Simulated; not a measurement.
# C₃H₄SSi: one molecule under many settings

Aim: run C₃H₄SSi under a spread of inputs, and see what each costs and gives.

Method: the settings change from run to run; program: unnamed code, Gaussian basis.

## Step 1: The molecule

The geometry comes from an earlier relaxation with PBE0-D4 in a triple-zeta def2 set; it is a stationary point, not always the lowest conformer.

SMILES `C#C[SiH]1CS1`, 9 atoms, charge 0, spin multiplicity 1.

Atoms are counted from 1 here; the program's logs count them from 0.

Bond lengths: C1–C2 1.206 Å, C1–H6 1.066 Å, C2–Si3 1.807 Å, Si3–C4 1.835 Å, Si3–S5 2.081 Å, Si3–H7 1.474 Å, C4–S5 1.866 Å, C4–H8 1.086 Å, C4–H9 1.086 Å. Angles: C2–C1–H6 179.7°, C1–C2–Si3 179.0°, C2–Si3–C4 119.2°, C2–Si3–S5 119.4°, C2–Si3–H7 111.8°, C4–Si3–S5 56.5°, C4–Si3–H7 120.4°, S5–Si3–H7 119.4°, Si3–C4–S5 68.4°, Si3–C4–H8 119.5°, Si3–C4–H9 120.1°, S5–C4–H8 113.1°, S5–C4–H9 113.3°, H8–C4–H9 113.8°, Si3–S5–C4 55.1°.

Coordinates:

```
C    -0.90932   -2.05117    1.34156
C    -0.70634   -0.98661    0.81210
Si   -0.43245    0.61437    0.01974
C     1.01334    0.82944   -1.08978
S     1.24866    1.73179    0.52658
H    -1.08292   -2.99275    1.81080
H    -1.70174    1.30703   -0.26726
H     1.71049    0.00815   -1.22428
H     0.94886    1.49345   -1.94645
```

## Step 2: HF/6-31G

Set apart from the defaults: a grid of angular degree 47, a point charge of 2.00 e beside it.

in.yaml reads:

```yaml
crystal:
  periodic: [false, false, false]
  atoms:
    - {symbol: C, position_ang: [-0.909317, -2.051166, 1.341560]}
    - {symbol: C, position_ang: [-0.706339, -0.986610, 0.812101]}
    - {symbol: Si, position_ang: [-0.432448, 0.614370, 0.019737]}
    - {symbol: C, position_ang: [1.013344, 0.829442, -1.089783]}
    - {symbol: S, position_ang: [1.248661, 1.731789, 0.526577]}
    - {symbol: H, position_ang: [-1.082919, -2.992752, 1.810796]}
    - {symbol: H, position_ang: [-1.701738, 1.307028, -0.267259]}
    - {symbol: H, position_ang: [1.710492, 0.008147, -1.224278]}
    - {symbol: H, position_ang: [0.948863, 1.493451, -1.946452]}
basis:
  gaussian: {orbitals: 6-31G, final_grid: {core_spheres: 20, valence_spheres: 16, degree: 47}, point_charges: [{charge: 2.00, position_ang: [6.569, -0.604, 0.895]}]}
hamiltonian: {xc: {name: HF}}
output: {forces: true}
```

Launch:

```console
$ dft run in.yaml --threads 2 --pin off --events-out ev --progress --plain --max-ram 4352MiB
```

Log:

```text
Functional definition: HF
  name "HF"
  cite "Fock, Z. Phys. 61, 126 (1930) doi:10.1007/BF01340294"
  parent pbe
  exchange = exact_x
  correlation = 0
789 factors; integrals over basis functions are off by at most 2.1e-4 eV
mean field evaluation 1: about -21826.5486 eV, gradient 2.2e1 eV
mean field evaluation 2: about -21826.5609 eV, gradient 2.2e1 eV
mean field evaluation 4: about -21828.3982 eV, gradient 2.4e0 eV
mean field evaluation 8: about -21828.4174 eV, gradient 1.4e-2 eV
mean field -21828.41745027 eV, -802.1795454645 hartree, gradient 6.1e-5 eV, S^2 0.000000; 0 other end points of the search recorded, 0 dependent functions left out
the calculation of the forces begins
reference -21828.41745027 eV, -802.1795454645 hartree; 26, 26 occupied and 35, 35 virtual orbitals, 789 factors
Total energy: -21828.41745027 eV, -802.1795454645 hartree
Atom 0 at    -0.909317    -2.051166     1.341560 Å, force     0.063324     0.090259    -0.024842 eV/Å
Atom 1 at    -0.706339    -0.986610     0.812101 Å, force     0.054348    -1.121148     0.542643 eV/Å
Atom 2 at    -0.432448     0.614370     0.019737 Å, force    -3.028655    -0.944860    -0.531045 eV/Å
Atom 3 at     1.013344     0.829442    -1.089783 Å, force     0.816780    -0.476354    -1.964937 eV/Å
Atom 4 at     1.248661     1.731789     0.526577 Å, force     2.497112     1.968971     1.896530 eV/Å
Atom 5 at    -1.082919    -2.992752     1.810796 Å, force    -0.029820     0.386396    -0.199737 eV/Å
Atom 6 at    -1.701738     1.307028    -0.267259 Å, force     0.181866     0.093167     0.021489 eV/Å
Atom 7 at     1.710492     0.008147    -1.224278 Å, force    -0.411125     0.281162    -0.096658 eV/Å
Atom 8 at     0.948863     1.493451    -1.946452 Å, force     0.003237    -0.391489     0.328392 eV/Å
Dipole moment:    -0.770696    -0.550543    -0.204865 e Å
```

It took 2.1 s on 2 threads of AMD EPYC, shared host.

Largest force 3.703 eV/Å, dipole 4.65 D.

## Step 3: CAM-B3LYP/6-31G*

This run has multiplicity 3, D4 dispersion.

Edit in.yaml of step 2 so:

```diff
@@ -13,4 +13,5 @@
 basis:
-  gaussian: {orbitals: 6-31G, final_grid: {core_spheres: 20, valence_spheres: 16, degree: 47}, point_charges: [{charge: 2.00, position_ang: [6.569, -0.604, 0.895]}]}
-hamiltonian: {xc: {name: HF}}
+  gaussian: {orbitals: "6-31G*"}
+magnetization: {spin_polarized: true, initial_magnetization: 2}
+hamiltonian: {xc: {name: CAM-B3LYP}, dispersion: d4}
 output: {forces: true}
```

The command is unchanged.

Log:

```text
Functional definition: CAM-B3LYP
  name "CAM-B3LYP"
  cite "Yanai, Tew & Handy, Chem. Phys. Lett. 393, 51 (2004) doi:10.1016/j.cplett.2004.06.011"
  cite "Iikura, Tsuneda, Yanai & Hirao, J. Chem. Phys. 115, 3540 (2001) doi:10.1063/1.1383587"
  cite "Becke, Phys. Rev. A 38, 3098 (1988) doi:10.1103/PhysRevA.38.3098"
  cite "Lee, Yang & Parr, Phys. Rev. B 37, 785 (1988) doi:10.1103/PhysRevB.37.785"
  cite "Vosko, Wilk & Nusair, Can. J. Phys. 58, 1200 (1980) doi:10.1139/p80-159"
  parameter alpha = 0.19
  parameter beta = 0.46
  parameter omega = 0.33/bohr
  parameter ac = 0.81
  # Exact exchange under (alpha + beta erf(omega r))/r, Becke's under what is left of 1/r.
  exchange = (1 - alpha - beta)*b88_x + beta*b88_x_sr(omega) + alpha*exact_x + beta*exact_x_lr(omega)
  correlation = (1 - ac)*vwn5_c + ac*lyp_c
891 factors; integrals over basis functions are off by at most 8.8e-4 eV
292 factors; integrals over basis functions are off by at most 2.2e-5 eV
mean field evaluation 1: about -21871.8391 eV, gradient 3.6e1 eV
mean field evaluation 2: about -21856.6855 eV, gradient 5.8e1 eV
mean field evaluation 4: about -21879.3654 eV, gradient 4.0e0 eV
mean field evaluation 8: about -21879.7568 eV, gradient 7.6e-1 eV
mean field evaluation 16: about -21879.7815 eV, gradient 3.7e-2 eV
mean field evaluation 32: about -21879.7819 eV, gradient 6.6e-4 eV
mean field evaluation 64: about -21878.6343 eV, gradient 7.0e0 eV
mean field -21879.78189674 eV, -804.0671540563 hartree, gradient 1.4e-5 eV, S^2 2.016389; 6 other end points of the search recorded, 0 dependent functions left out
the calculation of the forces begins
reference -21879.78201601 eV, -804.0671584395 hartree; 27, 25 occupied and 64, 66 virtual orbitals, 891 factors
Total energy: -21879.98373848 eV, -804.0745716035 hartree
Atom 0 at    -0.909317    -2.051166     1.341560 Å, force    -0.167317    -1.728885     1.049034 eV/Å
Atom 1 at    -0.706339    -0.986610     0.812101 Å, force     0.453140     2.308166    -1.868258 eV/Å
Atom 2 at    -0.432448     0.614370     0.019737 Å, force    -5.316844    -3.752202     0.138361 eV/Å
Atom 3 at     1.013344     0.829442    -1.089783 Å, force    -0.246195     0.051596     0.714873 eV/Å
Atom 4 at     1.248661     1.731789     0.526577 Å, force     4.718557     2.589145     0.315606 eV/Å
Atom 5 at    -1.082919    -2.992752     1.810796 Å, force    -0.022332     0.033139     0.044183 eV/Å
Atom 6 at    -1.701738     1.307028    -0.267259 Å, force     0.178469     0.146483    -0.426424 eV/Å
Atom 7 at     1.710492     0.008147    -1.224278 Å, force     0.338863     0.125901     0.041374 eV/Å
Atom 8 at     0.948863     1.493451    -1.946452 Å, force     0.063660     0.226657    -0.008749 eV/Å
Dipole moment:     0.494320     0.331240    -0.283146 e Å
```

Wall time 29 s (2 threads of AMD EPYC, shared host).

Largest force 6.509 eV/Å, dipole 3.17 D, ⟨S²⟩ 2.016.

## Step 4: PBE0-DH/x2c-TZVPPall

This run has density fitting with def2-universal-jkfit, a point charge of 0.50 e beside it.

Edit in.yaml of step 3 so:

```diff
@@ -13,5 +13,3 @@
 basis:
-  gaussian: {orbitals: "6-31G*"}
-magnetization: {spin_polarized: true, initial_magnetization: 2}
-hamiltonian: {xc: {name: CAM-B3LYP}, dispersion: d4}
-output: {forces: true}
+  gaussian: {orbitals: x2c-TZVPPall, fitting: {mean_field: def2-universal-jkfit}, point_charges: [{charge: 0.50, position_ang: [6.179, 0.400, -0.610]}]}
+hamiltonian: {xc: {name: PBE0-DH}}
```

Launched as before.

Log:

```text
Functional definition: PBE0-DH
  name "PBE0-DH"
  cite "Brémond & Adamo, J. Chem. Phys. 135, 024106 (2011) doi:10.1063/1.3604569"
  cite "Perdew, Burke & Ernzerhof, Phys. Rev. Lett. 77, 3865 (1996) doi:10.1103/PhysRevLett.77.3865"
  parameter a = 1/2
  parameter c = 1/8
  exchange = (1 - a)*pbe_x + a*exact_x
  correlation = (1 - c)*pbe_c + c*(mp2_os + mp2_ss)
553 factors; integrals over basis functions are off by at most 1.3e0 eV
mean field evaluation 1: about -21916.4188 eV, gradient 4.6e1 eV
mean field evaluation 2: about -21916.4170 eV, gradient 4.6e1 eV
mean field evaluation 4: about -21921.2995 eV, gradient 6.1e0 eV
mean field evaluation 8: about -21921.3902 eV, gradient 4.2e-2 eV
mean field evaluation 16: about -21921.3904 eV, gradient 2.7e-5 eV
mean field -21921.39043890 eV, -805.5962397773 hartree, gradient 2.9e-6 eV, S^2 0.000000; 0 other end points of the search recorded, 0 dependent functions left out
13 core orbitals not correlated: weight in the atoms' cores, before any rotation towards them, 1.000 or more for the frozen orbitals, at most 0.000 for the correlated occupied ones
reference -21921.39045967 eV, -805.5962405406 hartree; 13, 13 occupied and 207, 207 virtual orbitals, 553 factors
second order -25.74841309 eV of doubles, -0.00000000 eV of singles
Total energy: -21924.60901130 eV, -805.7145201316 hartree
Relativity: scalar
```

Wall time 15 s (2 threads of AMD EPYC, shared host).

## Step 5: rPW86-PBE/STO-3G

This run has charge +1, multiplicity 2, high accuracy, the search for lower states set to full.

Edit in.yaml of step 4 so:

```diff
@@ -13,3 +13,7 @@
 basis:
-  gaussian: {orbitals: x2c-TZVPPall, fitting: {mean_field: def2-universal-jkfit}, point_charges: [{charge: 0.50, position_ang: [6.179, 0.400, -0.610]}]}
-hamiltonian: {xc: {name: PBE0-DH}}
+  gaussian: {orbitals: STO-3G}
+total_charge: 1
+magnetization: {spin_polarized: true, initial_magnetization: 1}
+hamiltonian: {xc: {name: rPW86-PBE}}
+accuracy: high
+scf: {lower_state_search: full}
```

The command is unchanged.

Log:

```text
Functional definition: rPW86-PBE
  name "rPW86-PBE"
  cite "Murray, Lee & Langreth, J. Chem. Theory Comput. 5, 2754 (2009) doi:10.1021/ct900365q"
  cite "Perdew, Burke & Ernzerhof, Phys. Rev. Lett. 77, 3865 (1996) doi:10.1103/PhysRevLett.77.3865"
  parent pbe
  exchange = rpw86_x
  correlation = pbe_c
758 factors; integrals over basis functions are off by at most 2.9e-8 eV
mean field evaluation 1: about -21650.5661 eV, gradient 2.2e1 eV
mean field evaluation 2: about -21650.4195 eV, gradient 2.2e1 eV
mean field evaluation 4: about -21652.1976 eV, gradient 1.3e1 eV
mean field evaluation 8: about -21648.6411 eV, gradient 1.7e1 eV
mean field evaluation 16: about -21653.8605 eV, gradient 6.7e-3 eV
mean field evaluation 32: about -21653.7133 eV, gradient 1.9e0 eV
mean field evaluation 64: about -21630.1186 eV, gradient 3.4e1 eV
mean field evaluation 96: about -21634.8299 eV, gradient 3.2e1 eV
mean field evaluation 128: about -21645.4629 eV, gradient 2.3e1 eV
mean field -21653.86049484 eV, -795.7646956715 hartree, gradient 2.2e-8 eV, S^2 0.751671; 12 other end points of the search recorded, 0 dependent functions left out
reference -21653.86050474 eV, -795.7646960352 hartree; 26, 25 occupied and 11, 12 virtual orbitals, 758 factors
Total energy: -21653.86050474 eV, -795.7646960352 hartree
```

It took 53 s on 2 threads of AMD EPYC, shared host; peak memory 0.51 GiB.

⟨S²⟩ 0.752.

## Step 6: wB97M-V/ANO-RCC-VTZP

Set apart from the defaults: relativity set to scalar.

Edit in.yaml of step 5 so:

```diff
@@ -13,7 +13,4 @@
 basis:
-  gaussian: {orbitals: STO-3G}
-total_charge: 1
-magnetization: {spin_polarized: true, initial_magnetization: 1}
-hamiltonian: {xc: {name: rPW86-PBE}}
-accuracy: high
-scf: {lower_state_search: full}
+  gaussian: {orbitals: ANO-RCC-VTZP}
+hamiltonian: {xc: {name: wB97M-V}, pseudopotentials: {relativity: scalar}}
+output: {forces: true}
```

Launched as before.

Log:

```text
Functional definition: wB97M-V
  name "wB97M-V"
  cite "Mardirossian & Head-Gordon, J. Chem. Phys. 144, 214110 (2016) doi:10.1063/1.4952647"
  cite "Becke, J. Chem. Phys. 107, 8554 (1997) doi:10.1063/1.475007"
  cite "Vydrov & Van Voorhis, J. Chem. Phys. 133, 244103 (2010) doi:10.1063/1.3521275"
  # Of w^i u^j: cxij and so on, Table III.
  parameter omega = 0.3/bohr
  parameter cx = 0.15
  parameter cx01 = 1.007
  parameter cx10 = 0.259
  parameter css00 = 0.443
  parameter css04 = -1.437
  parameter css10 = -4.535
  parameter css20 = -3.390
  parameter css43 = 4.278
  parameter cos00 = 1.000
  parameter cos10 = 1.358
  parameter cos20 = 2.924
  parameter cos21 = -8.812
  parameter cos60 = -1.390
  parameter cos61 = 9.142
  parameter b = 6.0
  parameter c = 0.01
  gx(w, u) = 1 - cx + cx01*u + cx10*w
  gss(w, u) = css00 + css04*u^4 + css10*w + css20*w^2 + css43*w^4*u^3
  gos(w, u) = cos00 + cos10*w + (cos20 + cos21*u)*w^2 + (cos60 + cos61*u)*w^6
  exchange = spin_sum(e_x_unif_sr(omega)*gx(b97_w, b97_u_x)) + cx*exact_x_sr(omega) + exact_x_lr(omega)
  correlation = spin_sum(e_c_pw_mod_same_spin*gss(b97_w, b97_u_same))
      + integral(e_c_pw_mod_opposite_spin*gos(b97_w_opposite, b97_u_opposite)) + vv10(b, c)
1536 factors; their error is unknown
399 factors; integrals over basis functions are off by at most 1.2e-5 eV
mean field evaluation 1: about -21930.0744 eV, gradient 4.3e1 eV
mean field evaluation 2: about -21931.9244 eV, gradient 3.1e1 eV
mean field evaluation 4: about -21934.2536 eV, gradient 1.8e0 eV
mean field evaluation 8: about -21934.2687 eV, gradient 3.9e-2 eV
mean field evaluation 16: about -21934.3267 eV, gradient 1.2e-4 eV
mean field -21934.32673791 eV, -806.0716399977 hartree, gradient 2.7e-5 eV, S^2 0.000000; 0 other end points of the search recorded, 0 dependent functions left out
the calculation of the forces begins
reference -21934.32681585 eV, -806.0716428616 hartree; 26, 26 occupied and 188, 188 virtual orbitals, 1536 factors
Total energy: -21934.32681585 eV, -806.0716428616 hartree
Relativity: scalar
Atom 0 at    -0.909317    -2.051166     1.341560 Å, force     0.047235     0.237672    -0.120762 eV/Å
Atom 1 at    -0.706339    -0.986610     0.812101 Å, force    -0.084080    -0.472678     0.242207 eV/Å
Atom 2 at    -0.432448     0.614370     0.019737 Å, force    -0.174833     0.166182    -0.175108 eV/Å
Atom 3 at     1.013344     0.829442    -1.089783 Å, force    -0.006367    -0.098031    -0.209835 eV/Å
Atom 4 at     1.248661     1.731789     0.526577 Å, force     0.105487     0.135371     0.163632 eV/Å
Atom 5 at    -1.082919    -2.992752     1.810796 Å, force     0.017874     0.099343    -0.049443 eV/Å
Atom 6 at    -1.701738     1.307028    -0.267259 Å, force     0.154216    -0.081600     0.039376 eV/Å
Atom 7 at     1.710492     0.008147    -1.224278 Å, force    -0.075968     0.089484     0.012213 eV/Å
Atom 8 at     0.948863     1.493451    -1.946452 Å, force     0.016434    -0.075744     0.097721 eV/Å
Dipole moment:    -0.227385    -0.344984    -0.130230 e Å
```

Wall time 97 s (2 threads of AMD EPYC, shared host); peak memory 1 GiB.

Largest force 0.538 eV/Å, dipole 2.08 D.

## Step 7: wB97X/def2-TZVPP

Edit in.yaml of step 6 so:

```diff
@@ -13,4 +13,4 @@
 basis:
-  gaussian: {orbitals: ANO-RCC-VTZP}
-hamiltonian: {xc: {name: wB97M-V}, pseudopotentials: {relativity: scalar}}
+  gaussian: {orbitals: def2-TZVPP}
+hamiltonian: {xc: {name: wB97X}}
 output: {forces: true}
```

Same command.

Log:

```text
Functional definition: wB97X
  name "wB97X"
  cite "Chai & Head-Gordon, J. Chem. Phys. 128, 084106 (2008) doi:10.1063/1.2834918"
  cite "Becke, J. Chem. Phys. 107, 8554 (1997) doi:10.1063/1.475007"
  parameter omega = 0.3/bohr
  parameter cx = 0.157706
  parameter cx1 = 0.726479
  parameter cx2 = 1.04760
  parameter cx3 = -5.70635
  parameter cx4 = 13.2794
  parameter css1 = -4.33879
  parameter css2 = 18.2308
  parameter css3 = -31.7430
  parameter css4 = 17.2901
  parameter cos1 = 2.37031
  parameter cos2 = -11.3995
  parameter cos3 = 6.58405
  parameter cos4 = -3.78132
  # The coefficients of nought are those of the uniform gas.
  exchange = spin_sum(e_x_unif_sr(omega)*poly(b97_u_x, 1 - cx, cx1, cx2, cx3, cx4)) + cx*exact_x_sr(omega)
      + exact_x_lr(omega)
  correlation = spin_sum(e_c_pw_same_spin*poly(b97_u_same, 1, css1, css2, css3, css4))
      + integral(e_c_pw_opposite_spin*poly(b97_u_opposite, 1, cos1, cos2, cos3, cos4))
1358 factors; their error is unknown
297 factors; integrals over basis functions are off by at most 1.1e-5 eV
mean field evaluation 1: about -21884.3172 eV, gradient 4.1e1 eV
mean field evaluation 2: about -21886.3297 eV, gradient 2.8e1 eV
mean field evaluation 4: about -21888.1397 eV, gradient 1.8e0 eV
mean field evaluation 8: about -21888.1468 eV, gradient 5.3e-2 eV
mean field evaluation 16: about -21888.1532 eV, gradient 2.2e-4 eV
mean field -21888.15324255 eV, -804.3747953406 hartree, gradient 2.9e-5 eV, S^2 0.000000; 0 other end points of the search recorded, 0 dependent functions left out
the calculation of the forces begins
reference -21888.15320838 eV, -804.3747940850 hartree; 26, 26 occupied and 207, 207 virtual orbitals, 1358 factors
Total energy: -21888.15320838 eV, -804.3747940850 hartree
Atom 0 at    -0.909317    -2.051166     1.341560 Å, force     0.077644     0.403523    -0.202850 eV/Å
Atom 1 at    -0.706339    -0.986610     0.812101 Å, force    -0.114904    -0.549072     0.280383 eV/Å
Atom 2 at    -0.432448     0.614370     0.019737 Å, force     0.146846     0.265597    -0.109556 eV/Å
Atom 3 at     1.013344     0.829442    -1.089783 Å, force    -0.039807     0.000414     0.016319 eV/Å
Atom 4 at     1.248661     1.731789     0.526577 Å, force    -0.126429    -0.092509    -0.074249 eV/Å
Atom 5 at    -1.082919    -2.992752     1.810796 Å, force     0.000498     0.004789    -0.002481 eV/Å
Atom 6 at    -1.701738     1.307028    -0.267259 Å, force     0.080566    -0.046231     0.024739 eV/Å
Atom 7 at     1.710492     0.008147    -1.224278 Å, force    -0.045841     0.066380     0.002503 eV/Å
Atom 8 at     0.948863     1.493451    -1.946452 Å, force     0.021426    -0.052891     0.065193 eV/Å
Dipole moment:    -0.242039    -0.353430    -0.143012 e Å
```

Wall time 45 s (2 threads of AMD EPYC, shared host); peak memory 0.78 GiB.

Largest force 0.627 eV/Å, dipole 2.17 D.

## Step 8: BHLYP/6-31G

This run has multiplicity 3, atoms shaken by 0.15 Å, a grid of angular degree 23, D3(BJ) with three-body dispersion, the search for lower states set to light.

in.yaml reads:

```yaml
crystal:
  periodic: [false, false, false]
  atoms:
    - {symbol: C, position_ang: [-0.853086, -1.957729, 1.355434]}
    - {symbol: C, position_ang: [-0.782335, -1.043785, 0.861934]}
    - {symbol: Si, position_ang: [-0.534465, 0.688659, -0.037236]}
    - {symbol: C, position_ang: [0.815325, 0.963181, -1.160630]}
    - {symbol: S, position_ang: [1.374742, 1.593417, 0.501097]}
    - {symbol: H, position_ang: [-1.079398, -3.124221, 1.645629]}
    - {symbol: H, position_ang: [-1.814998, 1.376204, -0.221226]}
    - {symbol: H, position_ang: [1.552346, 0.012363, -1.425150]}
    - {symbol: H, position_ang: [0.994823, 1.467883, -1.859420]}
basis:
  gaussian: {orbitals: 6-31G, final_grid: {core_spheres: 8, valence_spheres: 7, degree: 23}}
magnetization: {spin_polarized: true, initial_magnetization: 2}
hamiltonian: {xc: {name: BHLYP}, dispersion: d3bjatm}
scf: {lower_state_search: light}
```

Launched as before.

Log:

```text
Functional definition: BHLYP
  name "BHLYP"
  cite "Becke, J. Chem. Phys. 98, 1372 (1993) doi:10.1063/1.464304"
  cite "Becke, Phys. Rev. A 38, 3098 (1988) doi:10.1103/PhysRevA.38.3098"
  cite "Lee, Yang & Parr, Phys. Rev. B 37, 785 (1988) doi:10.1103/PhysRevB.37.785"
  parameter a = 0.5
  exchange = (1 - a)*b88_x + a*exact_x
  correlation = lyp_c
789 factors; integrals over basis functions are off by at most 2.1e-4 eV
mean field evaluation 1: about -21864.4767 eV, gradient 3.5e1 eV
mean field evaluation 2: about -21852.0240 eV, gradient 4.9e1 eV
mean field evaluation 4: about -21872.1832 eV, gradient 3.8e0 eV
mean field evaluation 8: about -21872.3687 eV, gradient 1.9e-1 eV
mean field evaluation 16: about -21872.3695 eV, gradient 1.1e-3 eV
mean field -21872.36951573 eV, -803.7947540787 hartree, gradient 2.8e-5 eV, S^2 2.007249; 2 other end points of the search recorded, 0 dependent functions left out
reference -21872.36965021 eV, -803.7947590205 hartree; 27, 25 occupied and 34, 36 virtual orbitals, 789 factors
Total energy: -21872.72301732 eV, -803.8077450223 hartree
```

Run time: 5.5 s. Hardware: 2 threads of AMD EPYC, shared host.

⟨S²⟩ 2.007.

(Part 1 of 2 ends here.)
